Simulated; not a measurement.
# Al2Cl2F: one candidate of a structure search, part 2 of 3

Aim: relax a trial structure of Al2Cl2F and see where it ends.

DFT PBE, scalar-relativistic, plane waves, PAW. Earlier steps stand in the parts before.

### Step 4. Coarse relaxation

Edit input.yaml of step 3 so:

```diff
@@ -10,3 +10,3 @@
     - { symbol: Cl, position: [0.66666667, 0.33333333, 0.25892198] }
-    - { symbol: F, position: [0.0, 0.0, 0.0], spin: 1.0 }
+    - { symbol: F, position: [0.0, 0.0, 0.0] }
 basis:
@@ -24,4 +24,6 @@
   eigenvalues: true
-  populations: true
-magnetization:
-  spin_polarized: true
+relax:
+  adjacent_minimum: "off"
+  f_tol: 0.04
+  max_steps: 70
+  cell: { stress_tol: 0.4 }
```

On the command line:

```
$ dft run input.yaml --threads 1 --pin off --max-ram 2560MiB --backend cpu --events-out ev --progress --plain --runs-dir out
```

Output:

```text
Warning: RAYON_NUM_THREADS=1 ignored (pool sized by the plan → 1); use --threads N
Engine: dft, x86_64-unknown-linux-gnu
[... 5 set-up lines as earlier in the session ...]
  parameter kappa = 0.804
  parameter beta = 0.06672455060314922
  exchange = pbe_x(kappa = kappa, mu = beta*pi^2/3)
  correlation = pbe_c(beta = beta)
Crystal: 5 atoms, lattice volume = 89.502 Å³
Basis set: ecut = 420 eV, 1761 PW (Γ), exchange–correlation on 54×54×90 points (8 copies of the dense FFT grid, shifted against one another)
Bands: 19, of which v1, the nominal top of the filled ones, is band 14 counted from 1 (13 counted from 0)
[... 1 set-up line as earlier in the session ...]
Space group: P-3m1 (ITA 164), of the structure as read, at distance tolerance 4.5e-5 Å
k-points: 24 of 144
Non-local potential: Al, projectors of the file, l = 0: 2, l = 1: 2, l = 2: 1
Non-local potential: Cl, projectors of the file, l = 0: 2, l = 1: 2, l = 2: 2
Non-local potential: F, projectors of the file, l = 0: 2, l = 1: 2, l = 2: 1
PAW form: soft (Blöchl's): semilocal exchange-correlation on the pseudo side does not see the compensation charge
PAW one-centre angular grid: Al, 110 points (default); XC on 64 Gauss nodes
PAW one-centre angular grid: Cl, 110 points (default); XC on 64 Gauss nodes
PAW one-centre angular grid: F, 110 points (default); XC on 64 Gauss nodes
Initial density: superposition of atomic densities (neutral atoms: chi_scale 0, normalization atom), corrected by the library's trained network
Initial wavefunctions: pseudopotential atomic-orbital guess
Functional: x = pbe(κ = 0.804, μ = 0.2195149727645171), c = pbe(β = 0.06672455060314922)
SCF iter   1: F=—  HF=-4039.421840 eV  |F-HF|=—  |Δ(HF+E_count)|=         —  Δρ=7.18e-3  dr2=7.38e-2  ethr=1.77e-3  ⟨swp⟩=6.8  Hψ=2690  notcnv=0
preconditioner: auto → Kerker (q_TF=auto, 2.234 Å⁻¹)  [metal: Δε(μ)=0.088 eV  Ē_g=9.579 eV  σ=0.100 eV  W_gap=0.43  n_scr=22 (ndim 8)  ℏωp=19.6 eV  f_vac=0.000  D(μ)=2.87/eV (n_scr^D=22)]
SCF iter   2: F=—  HF=-4039.416134 eV  |F-HF|=—  |Δ(HF+E_count)|=   5.71e-3  Δρ=4.72e-3  dr2=3.32e-2  ethr=2.73e-4  ⟨swp⟩=1.0  Hψ=649  notcnv=0
SCF iter   3: F=—  HF=-4039.417208 eV  |F-HF|=—  |Δ(HF+E_count)|=   1.07e-3  Δρ=5.71e-3  dr2=2.26e-2  ethr=1.23e-4  ⟨swp⟩=2.0  Hψ=760  notcnv=0  defer=1
SCF iter   4: F=—  HF=-4039.413195 eV  |F-HF|=—  |Δ(HF+E_count)|=   4.01e-3  Δρ=6.92e-4  dr2=5.22e-4  ethr=8.38e-5  ⟨swp⟩=2.0  Hψ=738  notcnv=0
SCF iter   5: F=—  HF=-4039.413336 eV  |F-HF|=—  |Δ(HF+E_count)|=   1.41e-4  Δρ=2.05e-4  dr2=7.25e-5  ethr=1.93e-6  ⟨swp⟩=2.9  Hψ=884  notcnv=0  defer=6
SCF iter   6: F=—  HF=-4039.413276 eV  |F-HF|=—  |Δ(HF+E_count)|=   5.96e-5  Δρ=8.64e-5  dr2=1.20e-5  ethr=2.68e-7  ⟨swp⟩=2.0  Hψ=603  notcnv=0  defer=6
SCF iter   7: F=—  HF=-4039.413279 eV  |F-HF|=—  |Δ(HF+E_count)|=   3.01e-6  Δρ=2.39e-5  dr2=1.19e-6  ethr=4.46e-8  ⟨swp⟩=2.8  Hψ=677  notcnv=0  defer=6
SCF iter   8: F=—  HF=-4039.413279 eV  |F-HF|=—  |Δ(HF+E_count)|=   1.20e-7  Δρ=6.69e-6  dr2=1.40e-7  ethr=4.41e-9  ⟨swp⟩=2.5  Hψ=627  notcnv=0  defer=6
SCF iter   9: F=-4039.413279 eV  HF=-4039.413279 eV  |F-HF|=5.03e-9  |Δ(HF+E_count)|=   1.57e-8  Δρ=2.19e-6  dr2=1.75e-8  ethr=3.70e-10  ⟨swp⟩=6.2  Hψ=1797  notcnv=0
SCF 1 converged in 9 iterations: F = -4039.413279 eV  dr2 = 1.75e-8
relax step   1: F+E_penalty+E_count = -4039.41327949 eV  Δ(F+E_penalty+E_count) = +0.000e0 eV  max|allowed force component| = 1.258e0 eV/Å  Δτ_max = 0.0000 Å  P = +10.970 GPa  Ω = 89.502 Å³  (9 SCF iters, dr2 threshold 1.00e-7 eV, accepted)
Crystal: 5 atoms, lattice volume = 95.836 Å³
Basis set: ecut = 420 eV, 1851 PW (Γ), exchange–correlation on 54×54×90 points (8 copies of the dense FFT grid, shifted against one another)
Initial density: handed on by an earlier stage of this run
Initial wavefunctions: those handed on with the density
SCF iter   1: F=—  HF=-4040.653788 eV  |F-HF|=—  |Δ(HF+E_count)|=         —  Δρ=1.59e-2  dr2=8.58e-1  ethr=3.10e-3  ⟨swp⟩=7.7  Hψ=2498  notcnv=0
preconditioner: auto → Kerker (q_TF=auto, 2.209 Å⁻¹)  [metal: Δε(μ)=0.077 eV  Ē_g=9.427 eV  σ=0.100 eV  W_gap=0.40  n_scr=22 (ndim 8)  ℏωp=19.0 eV  f_vac=0.000  D(μ)=4.90/eV (n_scr^D=42)]
SCF iter   2: F=—  HF=-4040.535564 eV  |F-HF|=—  |Δ(HF+E_count)|=   1.18e-1  Δρ=9.06e-3  dr2=3.55e-1  ethr=3.10e-3  ⟨swp⟩=1.0  Hψ=648  notcnv=0
SCF iter   3: F=—  HF=-4040.462833 eV  |F-HF|=—  |Δ(HF+E_count)|=   7.27e-2  Δρ=2.86e-3  dr2=2.68e-2  ethr=1.32e-3  ⟨swp⟩=2.5  Hψ=673  notcnv=0  defer=11
SCF iter   4: F=—  HF=-4040.460879 eV  |F-HF|=—  |Δ(HF+E_count)|=   1.95e-3  Δρ=1.49e-3  dr2=2.46e-3  ethr=9.92e-5  ⟨swp⟩=2.6  Hψ=640  notcnv=0  defer=22
SCF iter   5: F=—  HF=-4040.461177 eV  |F-HF|=—  |Δ(HF+E_count)|=   2.98e-4  Δρ=5.57e-4  dr2=4.12e-4  ethr=9.11e-6  ⟨swp⟩=2.1  Hψ=958  notcnv=0  defer=20
SCF iter   6: F=—  HF=-4040.461226 eV  |F-HF|=—  |Δ(HF+E_count)|=   4.86e-5  Δρ=1.10e-4  dr2=1.71e-5  ethr=1.53e-6  ⟨swp⟩=2.0  Hψ=689  notcnv=0  defer=21
SCF iter   7: F=—  HF=-4040.461235 eV  |F-HF|=—  |Δ(HF+E_count)|=   9.11e-6  Δρ=3.64e-5  dr2=2.89e-6  ethr=6.34e-8  ⟨swp⟩=2.7  Hψ=784  notcnv=0  defer=21
SCF iter   8: F=-4040.461236 eV  HF=-4040.461236 eV  |F-HF|=9.52e-8  |Δ(HF+E_count)|=   1.07e-6  Δρ=9.38e-6  dr2=1.28e-7  ethr=1.85e-9  ⟨swp⟩=9.0  Hψ=2367  notcnv=0
SCF 2 converged in 8 iterations: F = -4040.461236 eV  dr2 = 1.28e-7
relax step   2: F+E_penalty+E_count = -4040.46123599 eV  Δ(F+E_penalty+E_count) = -1.048e0 eV  max|allowed force component| = 1.538e0 eV/Å  Δτ_max = 0.1490 Å  P = +8.654 GPa  Ω = 95.836 Å³  energy of the carried Pulay correction = -5.787e-3 eV  (8 SCF iters, dr2 threshold 5.00e-7 eV, accepted)
Crystal: 5 atoms, lattice volume = 102.459 Å³
Basis set: ecut = 420 eV, 1995 PW (Γ), exchange–correlation on 54×54×90 points (8 copies of the dense FFT grid, shifted against one another)
iter 1 solved again at ethr=1.45e-3 eV; its pass at ethr=3.10e-3 eV (dr2=3.91e-1 eV) is discarded
SCF iter   1: F=—  HF=-4041.414149 eV  |F-HF|=—  |Δ(HF+E_count)|=         —  Δρ=1.05e-2  dr2=3.93e-1  ethr=1.45e-3  ⟨swp⟩=1.0  Hψ=3113  notcnv=0
preconditioner: auto → Kerker (q_TF=auto, 2.185 Å⁻¹)  [metal: Δε(μ)=0.017 eV  Ē_g=9.138 eV  σ=0.100 eV  W_gap=0.10  n_scr=22 (ndim 8)  ℏωp=18.3 eV  f_vac=0.000  D(μ)=4.75/eV (n_scr^D=40)]
SCF iter   2: F=—  HF=-4041.351872 eV  |F-HF|=—  |Δ(HF+E_count)|=   6.23e-2  Δρ=5.47e-3  dr2=1.48e-1  ethr=1.45e-3  ⟨swp⟩=1.0  Hψ=456  notcnv=0
SCF iter   3: F=—  HF=-4041.319479 eV  |F-HF|=—  |Δ(HF+E_count)|=   3.24e-2  Δρ=1.56e-3  dr2=9.13e-3  ethr=5.49e-4  ⟨swp⟩=2.0  Hψ=779  notcnv=0
SCF iter   4: F=—  HF=-4041.318656 eV  |F-HF|=—  |Δ(HF+E_count)|=   8.23e-4  Δρ=6.74e-4  dr2=1.14e-3  ethr=3.38e-5  ⟨swp⟩=2.1  Hψ=628  notcnv=0
SCF iter   5: F=—  HF=-4041.319029 eV  |F-HF|=—  |Δ(HF+E_count)|=   3.72e-4  Δρ=4.28e-4  dr2=1.58e-4  ethr=4.21e-6  ⟨swp⟩=2.0  Hψ=826  notcnv=0
SCF iter   6: F=—  HF=-4041.319123 eV  |F-HF|=—  |Δ(HF+E_count)|=   9.47e-5  Δρ=1.11e-4  dr2=2.55e-5  ethr=5.83e-7  ⟨swp⟩=2.2  Hψ=709  notcnv=0
SCF iter   7: F=—  HF=-4041.319146 eV  |F-HF|=—  |Δ(HF+E_count)|=   2.24e-5  Δρ=4.68e-5  dr2=4.48e-6  ethr=9.44e-8  ⟨swp⟩=2.0  Hψ=693  notcnv=0
SCF iter   8: F=-4041.319151 eV  HF=-4041.319151 eV  |F-HF|=1.92e-7  |Δ(HF+E_count)|=   5.17e-6  Δρ=1.19e-5  dr2=3.11e-7  ethr=1.85e-9  ⟨swp⟩=5.6  Hψ=2369  notcnv=0
SCF 3 converged in 8 iterations: F = -4041.319151 eV  dr2 = 3.11e-7
relax step   3: F+E_penalty+E_count = -4041.31915112 eV  Δ(F+E_penalty+E_count) = -8.579e-1 eV  max|allowed force component| = 1.389e0 eV/Å  Δτ_max = 0.1567 Å  P = +3.482 GPa  Ω = 102.459 Å³  energy of the carried Pulay correction = -1.143e-2 eV  (8 SCF iters, dr2 threshold 5.00e-7 eV, accepted)
[... from here on, the SCF cycles and remarks between the steps are left out ...]
relax step   4: F+E_penalty+E_count = -4041.95308745 eV  Δ(F+E_penalty+E_count) = -6.339e-1 eV  max|allowed force component| = 1.121e0 eV/Å  Δτ_max = 0.1962 Å  P = -0.766 GPa  Ω = 108.088 Å³  energy of the carried Pulay correction = -1.593e-2 eV  (7 SCF iters, dr2 threshold 5.00e-7 eV, accepted)
relax step   5: F+E_penalty+E_count = -4042.38441453 eV  Δ(F+E_penalty+E_count) = -4.313e-1 eV  max|allowed force component| = 8.147e-1 eV/Å  Δτ_max = 0.1956 Å  P = -2.428 GPa  Ω = 109.371 Å³  energy of the carried Pulay correction = -1.692e-2 eV  (5 SCF iters, dr2 threshold 5.00e-7 eV, accepted)
relax step   6: F+E_penalty+E_count = -4042.72779406 eV  Δ(F+E_penalty+E_count) = -3.434e-1 eV  max|allowed force component| = 4.972e-1 eV/Å  Δτ_max = 0.2000 Å  P = -1.464 GPa  Ω = 105.507 Å³  energy of the carried Pulay correction = -1.390e-2 eV  (7 SCF iters, dr2 threshold 5.00e-7 eV, accepted)
relax step   7: F+E_penalty+E_count = -4042.88765495 eV  Δ(F+E_penalty+E_count) = -1.599e-1 eV  max|allowed force component| = 2.336e-1 eV/Å  Δτ_max = 0.2000 Å  P = -0.975 GPa  Ω = 102.648 Å³  energy of the carried Pulay correction = -1.159e-2 eV  (7 SCF iters, dr2 threshold 5.00e-7 eV, accepted)
relax step   8: F+E_penalty+E_count = -4042.94030486 eV  Δ(F+E_penalty+E_count) = -5.265e-2 eV  max|allowed force component| = 2.320e-1 eV/Å  Δτ_max = 0.0878 Å  P = -0.440 GPa  Ω = 100.659 Å³  energy of the carried Pulay correction = -9.935e-3 eV  (6 SCF iters, dr2 threshold 5.00e-7 eV, accepted)
relax step   9: F+E_penalty+E_count = -4043.01391647 eV  Δ(F+E_penalty+E_count) = -7.361e-2 eV  max|allowed force component| = 1.777e-1 eV/Å  Δτ_max = 0.1947 Å  P = -0.521 GPa  Ω = 98.177 Å³  energy of the carried Pulay correction = -7.826e-3 eV  (8 SCF iters, dr2 threshold 5.00e-7 eV, accepted)
relax step  10: F+E_penalty+E_count = -4043.06175799 eV  Δ(F+E_penalty+E_count) = -4.784e-2 eV  max|allowed force component| = 5.201e-1 eV/Å  Δτ_max = 0.1950 Å  P = +0.189 GPa  Ω = 95.342 Å³  energy of the carried Pulay correction = -5.349e-3 eV  (7 SCF iters, dr2 threshold 5.00e-7 eV, accepted)
relax step  11: F+E_penalty+E_count = -4042.99538975 eV  Δ(F+E_penalty+E_count) = +6.637e-2 eV  max|allowed force component| = 7.983e-1 eV/Å  Δτ_max = 0.1963 Å  P = +2.432 GPa  Ω = 95.724 Å³  energy of the carried Pulay correction = -5.688e-3 eV  (8 SCF iters, dr2 threshold 5.00e-7 eV, rejected (line search))
relax step  12: F+E_penalty+E_count = -4043.11800743 eV  Δ(F+E_penalty+E_count) = -5.625e-2 eV  max|allowed force component| = 1.278e-1 eV/Å  Δτ_max = 0.0957 Å  P = -0.057 GPa  Ω = 96.877 Å³  energy of the carried Pulay correction = -6.700e-3 eV  (10 SCF iters, accepted)
relax step  13: F+E_penalty+E_count = -4043.17264921 eV  Δ(F+E_penalty+E_count) = -5.464e-2 eV  max|allowed force component| = 2.505e-1 eV/Å  Δτ_max = 0.0216 Å  P = +0.141 GPa  Ω = 97.165 Å³  energy of the carried Pulay correction = -6.951e-3 eV  (7 SCF iters, dr2 threshold 5.00e-7 eV, accepted)
relax step  14: F+E_penalty+E_count = -4043.27892097 eV  Δ(F+E_penalty+E_count) = -1.063e-1 eV  max|allowed force component| = 4.261e-1 eV/Å  Δτ_max = 0.0320 Å  P = +0.358 GPa  Ω = 97.583 Å³  energy of the carried Pulay correction = -7.313e-3 eV  (8 SCF iters, dr2 threshold 5.00e-7 eV, accepted)
relax step  15: F+E_penalty+E_count = -4043.47442354 eV  Δ(F+E_penalty+E_count) = -1.955e-1 eV  max|allowed force component| = 5.840e-1 eV/Å  Δτ_max = 0.0491 Å  P = +0.546 GPa  Ω = 97.762 Å³  energy of the carried Pulay correction = -7.469e-3 eV  (7 SCF iters, dr2 threshold 5.00e-7 eV, accepted)
relax step  16: F+E_penalty+E_count = -4043.74160704 eV  Δ(F+E_penalty+E_count) = -2.672e-1 eV  max|allowed force component| = 5.259e-1 eV/Å  Δτ_max = 0.0890 Å  P = +0.396 GPa  Ω = 97.351 Å³  energy of the carried Pulay correction = -7.112e-3 eV  (7 SCF iters, dr2 threshold 5.00e-7 eV, accepted)
relax step  17: F+E_penalty+E_count = -4043.88911411 eV  Δ(F+E_penalty+E_count) = -1.475e-1 eV  max|allowed force component| = 6.545e-1 eV/Å  Δτ_max = 0.1687 Å  P = +0.324 GPa  Ω = 95.985 Å³  energy of the carried Pulay correction = -5.918e-3 eV  (8 SCF iters, dr2 threshold 5.00e-7 eV, accepted)
relax step  18: F+E_penalty+E_count = -4043.99367174 eV  Δ(F+E_penalty+E_count) = -1.046e-1 eV  max|allowed force component| = 3.205e-1 eV/Å  Δτ_max = 0.0852 Å  P = +1.098 GPa  Ω = 96.712 Å³  energy of the carried Pulay correction = -6.556e-3 eV  (8 SCF iters, dr2 threshold 5.00e-7 eV, accepted)
relax step  19: F+E_penalty+E_count = -4044.00901328 eV  Δ(F+E_penalty+E_count) = -1.534e-2 eV  max|allowed force component| = 4.781e-2 eV/Å  Δτ_max = 0.0240 Å  P = -0.312 GPa  Ω = 98.590 Å³  energy of the carried Pulay correction = -8.182e-3 eV  (7 SCF iters, dr2 threshold 5.00e-7 eV, accepted)
relax step  20: F+E_penalty+E_count = -4044.01082091 eV  Δ(F+E_penalty+E_count) = -1.808e-3 eV  max|allowed force component| = 3.345e-3 eV/Å  Δτ_max = 0.0093 Å  P = +0.024 GPa  Ω = 98.213 Å³  energy of the carried Pulay correction = -7.858e-3 eV  (6 SCF iters, dr2 threshold 5.00e-7 eV, accepted)
relax step  21: F+E_penalty+E_count = -4044.10824340 eV  Δ(F+E_penalty+E_count) = -9.742e-2 eV  max|allowed force component| = 7.252e-3 eV/Å  Δτ_max = 0.0000 Å  P = +1.124 GPa  Ω = 98.213 Å³  stress off target by 2.81e0 GPa  SCF on the basis re-selected at this cell (its energy is not comparable with the rows above)  (8 SCF iters)
relax step  22: F+E_penalty+E_count = -4044.15340573 eV  Δ(F+E_penalty+E_count) = -4.516e-2 eV  max|allowed force component| = 8.453e-2 eV/Å  Δτ_max = 0.0658 Å  P = +0.852 GPa  Ω = 101.386 Å³  energy of the carried Pulay correction = -3.020e-3 eV  (7 SCF iters, dr2 threshold 5.00e-7 eV, accepted)
relax step  23: F+E_penalty+E_count = -4044.16555299 eV  Δ(F+E_penalty+E_count) = -1.215e-2 eV  max|allowed force component| = 5.331e-2 eV/Å  Δτ_max = 0.0600 Å  P = +0.186 GPa  Ω = 105.555 Å³  energy of the carried Pulay correction = -8.477e-3 eV  (7 SCF iters, dr2 threshold 5.00e-7 eV, accepted)
relax step  24: F+E_penalty+E_count = -4044.16586590 eV  Δ(F+E_penalty+E_count) = -3.129e-4 eV  max|allowed force component| = 9.403e-3 eV/Å  Δτ_max = 0.0008 Å  P = +0.041 GPa  Ω = 105.914 Å³  energy of the carried Pulay correction = -9.031e-3 eV  (5 SCF iters, dr2 threshold 5.00e-7 eV, accepted)
relax step  25: F+E_penalty+E_count = -4044.18433992 eV  Δ(F+E_penalty+E_count) = -1.847e-2 eV  max|allowed force component| = 9.043e-3 eV/Å  Δτ_max = 0.0000 Å  P = +0.187 GPa  Ω = 105.914 Å³  stress off target by 4.71e-1 GPa  SCF on the basis re-selected at this cell (its energy is not comparable with the rows above)  (7 SCF iters)
relax step  26: F+E_penalty+E_count = -4044.18669600 eV  Δ(F+E_penalty+E_count) = -2.356e-3 eV  max|allowed force component| = 8.346e-3 eV/Å  Δτ_max = 0.0271 Å  P = +0.044 GPa  Ω = 107.722 Å³  energy of the carried Pulay correction = -1.489e-3 eV  (6 SCF iters, dr2 threshold 5.00e-7 eV, accepted)
relax step  27: F+E_penalty+E_count = -4044.18660806 eV  Δ(F+E_penalty+E_count) = +8.794e-5 eV  max|allowed force component| = 3.796e-3 eV/Å  Δτ_max = 0.0288 Å  P = +0.024 GPa  Ω = 109.306 Å³  energy of the carried Pulay correction = -2.985e-3 eV  (9 SCF iters, accepted)
iter 1 solved again at ethr=4.14e-7 eV; its pass at ethr=3.10e-3 eV (dr2=1.12e-4 eV) is discarded
SCF iter   1: F=—  HF=-4044.190316 eV  |F-HF|=—  |Δ(HF+E_count)|=         —  Δρ=2.23e-4  dr2=7.78e-6  ethr=4.14e-7  ⟨swp⟩=3.2  Hψ=3769  notcnv=0
preconditioner: auto → LDOS  [metal: Δε(μ)=0.040 eV  Ē_g=10.163 eV  σ=0.100 eV  W_gap=0.22  n_scr=24 (ndim 8)  ℏωp=17.8 eV  f_vac=0.095  D(μ)=3.64/eV (n_scr^D=36)  β→1.0]
SCF iter   2: F=—  HF=-4044.190489 eV  |F-HF|=—  |Δ(HF+E_count)|=   1.74e-4  Δρ=3.91e-5  dr2=5.88e-7  ethr=2.88e-8  ⟨swp⟩=2.0  Hψ=770  notcnv=0
SCF iter   3: F=—  HF=-4044.190487 eV  |F-HF|=—  |Δ(HF+E_count)|=   2.01e-6  Δρ=6.67e-6  dr2=2.43e-8  ethr=2.18e-9  ⟨swp⟩=2.0  Hψ=745  notcnv=0
SCF iter   4: F=—  HF=-4044.190487 eV  |F-HF|=—  |Δ(HF+E_count)|=   6.43e-9  Δρ=2.34e-6  dr2=5.54e-9  ethr=1.19e-11  ⟨swp⟩=6.6  Hψ=2088  notcnv=0
SCF iter   5: F=-4044.190487 eV  HF=-4044.190487 eV  |F-HF|=1.78e-9  |Δ(HF+E_count)|=  9.00e-11  Δρ=1.44e-6  dr2=2.19e-9  ethr=1.19e-11  ⟨swp⟩=4.0  Hψ=1501  notcnv=0
SCF 28 converged in 5 iterations: F = -4044.190487 eV  dr2 = 2.19e-9
relax step  28: F+E_penalty+E_count = -4044.19048722 eV  Δ(F+E_penalty+E_count) = -3.879e-3 eV  max|allowed force component| = 3.792e-3 eV/Å  Δτ_max = 0.0000 Å  P = +0.048 GPa  Ω = 109.306 Å³  stress off target by 1.16e-1 GPa  SCF on the basis re-selected at this cell (its energy is not comparable with the rows above)  (5 SCF iters)
basis re-selected at this cell: Δ(F+E_penalty+E_count) = -3.879e-3 eV, ΔP = +0.024 GPa vs the last step (what re-selecting the basis moved, of the pressure what is left beyond the Pulay correction that the steps carried, after the strain that the cell walked since its last selection, with what the two solves' SCF thresholds leave and, on support functions, any second-order correction that the steps lacked; it is no measure of the basis error at this ecutwfc). This SCF's stress stands 1.16e-1 GPa from its target on what of the cell is left free (relax.cell.stress_tol is 4.00e-1 GPa) and its largest allowed force component is 3.79e-3 eV/Å (relax.f_tol is 4.00e-2 eV/Å): within both
SCF converged after 5 iterations
Free energy (F): -4044.190487 eV
Harris-Foulkes:  -4044.190487 eV  (|F-HF|=1.78e-9)
Internal energy: -4044.172247 eV  (E = F + TS)
E sigma→0 (E₀):  -4044.181367 eV
Entropy (-TS):   -0.018240 eV (-3.648 meV/atom)
Fermi energy:    4.297562 eV
--- Per-component energies (eV) ---
  E_band       = -100.275003
  E_kinetic    = 566.955472
  E_local      = -1501.114862  (includes V_loc(G=0)·N_el)
  E_nonlocal   = 152.131485
  E_hartree    = 573.551438
  E_xc         = -370.091003
  E_vxc        = -399.636357  (∫ρ·V_xc dr)
  E_paw        = -2452.257056  (= ΣΔE_a)
  E_vpaw       = -65.714594  (= ΣTr[D̂ρ^β])
  E_aug_tail   = 0.002231  (compensation charges beyond the density's cutoff)
  E_ewald      = -1013.349952
  E_smearing   = -0.018240  (= −TS)
  E_closure    = 0.000000  (closes the sum)
  Σ components = -4044.190487   (vs F -4044.190487, Δ=0.00e0)
--- Forces (eV/Å), atoms counted from 1 ---
  atom   1  Al     0.00000000     0.00000000    -0.00379191
  atom   2  Al    -0.00000000    -0.00000000     0.00379191
  atom   3  Cl    -0.00000000    -0.00000000     0.00074108
  atom   4  Cl     0.00000000     0.00000000    -0.00074108
  atom   5  F      0.00000000    -0.00000000     0.00000000
  max |Σ_I F_I| component: 2.78e-17 eV/Å
--- Stress (GPa, compression-positive) ---
        0.014343       0.000000       0.000000
       -0.000000       0.014343      -0.000000
        0.000000      -0.000000       0.116311
  P = ⅓ Tr σ = 0.0483 GPa (0.483 kbar)
--- Band table (eV; the first three rows and the last of 24) ---
  k-point 0: bands = ["-20.2502", "-12.1944", "-12.1477", "-2.7468", "-2.3004", "-1.9842", "-1.9842", "0.0071", "0.4538", "0.4538", "0.5189", "0.5189", "1.5414", "4.8021", "5.7797", "7.9083", "7.9083", "9.8424", "9.8424"]
  k-point 1: bands = ["-20.2502", "-12.1977", "-12.1443", "-2.7860", "-2.2149", "-1.9841", "-1.9841", "-0.1769", "0.4631", "0.4631", "0.5093", "0.5093", "1.7717", "4.6255", "5.8599", "7.9028", "7.9028", "9.8728", "9.8728"]
  k-point 2: bands = ["-20.2502", "-12.2006", "-12.1414", "-2.8171", "-2.1322", "-1.9841", "-1.9841", "-0.3390", "0.4831", "0.4831", "0.4891", "0.4891", "1.9876", "4.4516", "5.9255", "7.8974", "7.8974", "9.9038", "9.9038"]
  k-point 23: bands = ["-20.1753", "-11.7799", "-11.7799", "-3.4113", "-3.4113", "-2.3072", "-1.3653", "-1.3653", "-0.8800", "-0.4572", "-0.0735", "-0.0735", "4.1413", "4.1413", "6.4754", "7.4133", "7.4133", "8.9826", "10.7179"]
--- Relaxed structure (25 steps of the walk, 24 accepted, 3 SCFs on fresh bases) ---
  F+E_penalty+E_count = -4044.19048722 eV   max|allowed force component| = 3.792e-3 eV/Å   (the final SCF, on the basis selected at the relaxed cell)
  cell:  # Å, volume = 109.3059 Å³
    - [3.8029391654268694, -2.7469581680245365e-9, 1.250642204307938e-32]
    - [-1.9014695803344992, 3.29344192767994, -6.662367359765163e-17]
    - [-8.997059045256676e-26, -1.2455696469749334e-16, 8.727182745714853]
  atoms:
    - { symbol: Al, position: [0.33333333333333326, 0.6666666666666665, 0.12076730294363504] }
    - { symbol: Al, position: [0.6666666666666665, 0.33333333333333326, 0.8792326970563648] }
    - { symbol: Cl, position: [0.33333333333333326, 0.6666666666666665, 0.7047903516223277] }
    - { symbol: Cl, position: [0.6666666666666665, 0.3333333333333332, 0.2952096483776725] }
    - { symbol: F, position: [-4.966036007995237e-35, 1.6090938403216222e-34, -9.651303529096968e-19] }
```

It took 2.1 min on 1 thread of Intel Xeon at 2.70GHz, shared host; peak memory 0.4 GiB.

Relaxation path:

```csv
step,E - E(step 1) (eV/cell),largest force component (eV/Å),pressure (GPa),volume (Å³)
1,0.0000,1.2575,10.97,89.50
2,-1.0480,1.5378,8.65,95.84
3,-1.9059,1.3888,3.48,102.46
4,-2.5398,1.1208,-0.77,108.09
5,-2.9711,0.8147,-2.43,109.37
6,-3.3145,0.4972,-1.46,105.51
7,-3.4744,0.2336,-0.97,102.65
8,-3.5270,0.2320,-0.44,100.66
9,-3.6006,0.1777,-0.52,98.18
10,-3.6485,0.5201,0.19,95.34
11,-3.5821,0.7983,2.43,95.72
12,-3.7047,0.1278,-0.06,96.88
13,-3.7594,0.2505,0.14,97.17
14,-3.8656,0.4261,0.36,97.58
15,-4.0611,0.5840,0.55,97.76
16,-4.3283,0.5259,0.40,97.35
17,-4.4758,0.6545,0.32,95.99
18,-4.5804,0.3205,1.10,96.71
19,-4.5957,0.0478,-0.31,98.59
20,-4.5975,0.0033,0.02,98.21
21,-4.6950,0.0073,1.12,98.21
22,-4.7401,0.0845,0.85,101.39
23,-4.7523,0.0533,0.19,105.55
24,-4.7526,0.0094,0.04,105.91
25,-4.7711,0.0090,0.19,105.91
26,-4.7734,0.0083,0.04,107.72
27,-4.7733,0.0038,0.02,109.31
28,-4.7772,0.0038,0.05,109.31
```

Step 1 is the start. Steps 21, 25, 28 each repeat the geometry before them on a plane-wave basis chosen anew, so the energy can jump there without any move. Step 11 was tried and not accepted.

|  | before | after | change |
| --- | --- | --- | --- |
| a (Å) | 3.996 | 3.803 | -4.8 % |
| b (Å) | 3.996 | 3.803 | -4.8 % |
| c (Å) | 6.471 | 8.727 | +34.9 % |
| volume (Å³/atom) | 17.90 | 21.86 | +22.1 % |
| shortest distance (Å) | 2.405 | 2.435 | +1.3 % |
| space group (0.01 Å) | P-3m1 | P-3m1 | same |

The end holds layers, chains or molecules that no bond joins, and this functional has no dispersion term, so the space between them comes out too large.

Forces and stress were held to the start's 12 operations: a distortion of lower symmetry was not tested.

[end of part 2 of 3]
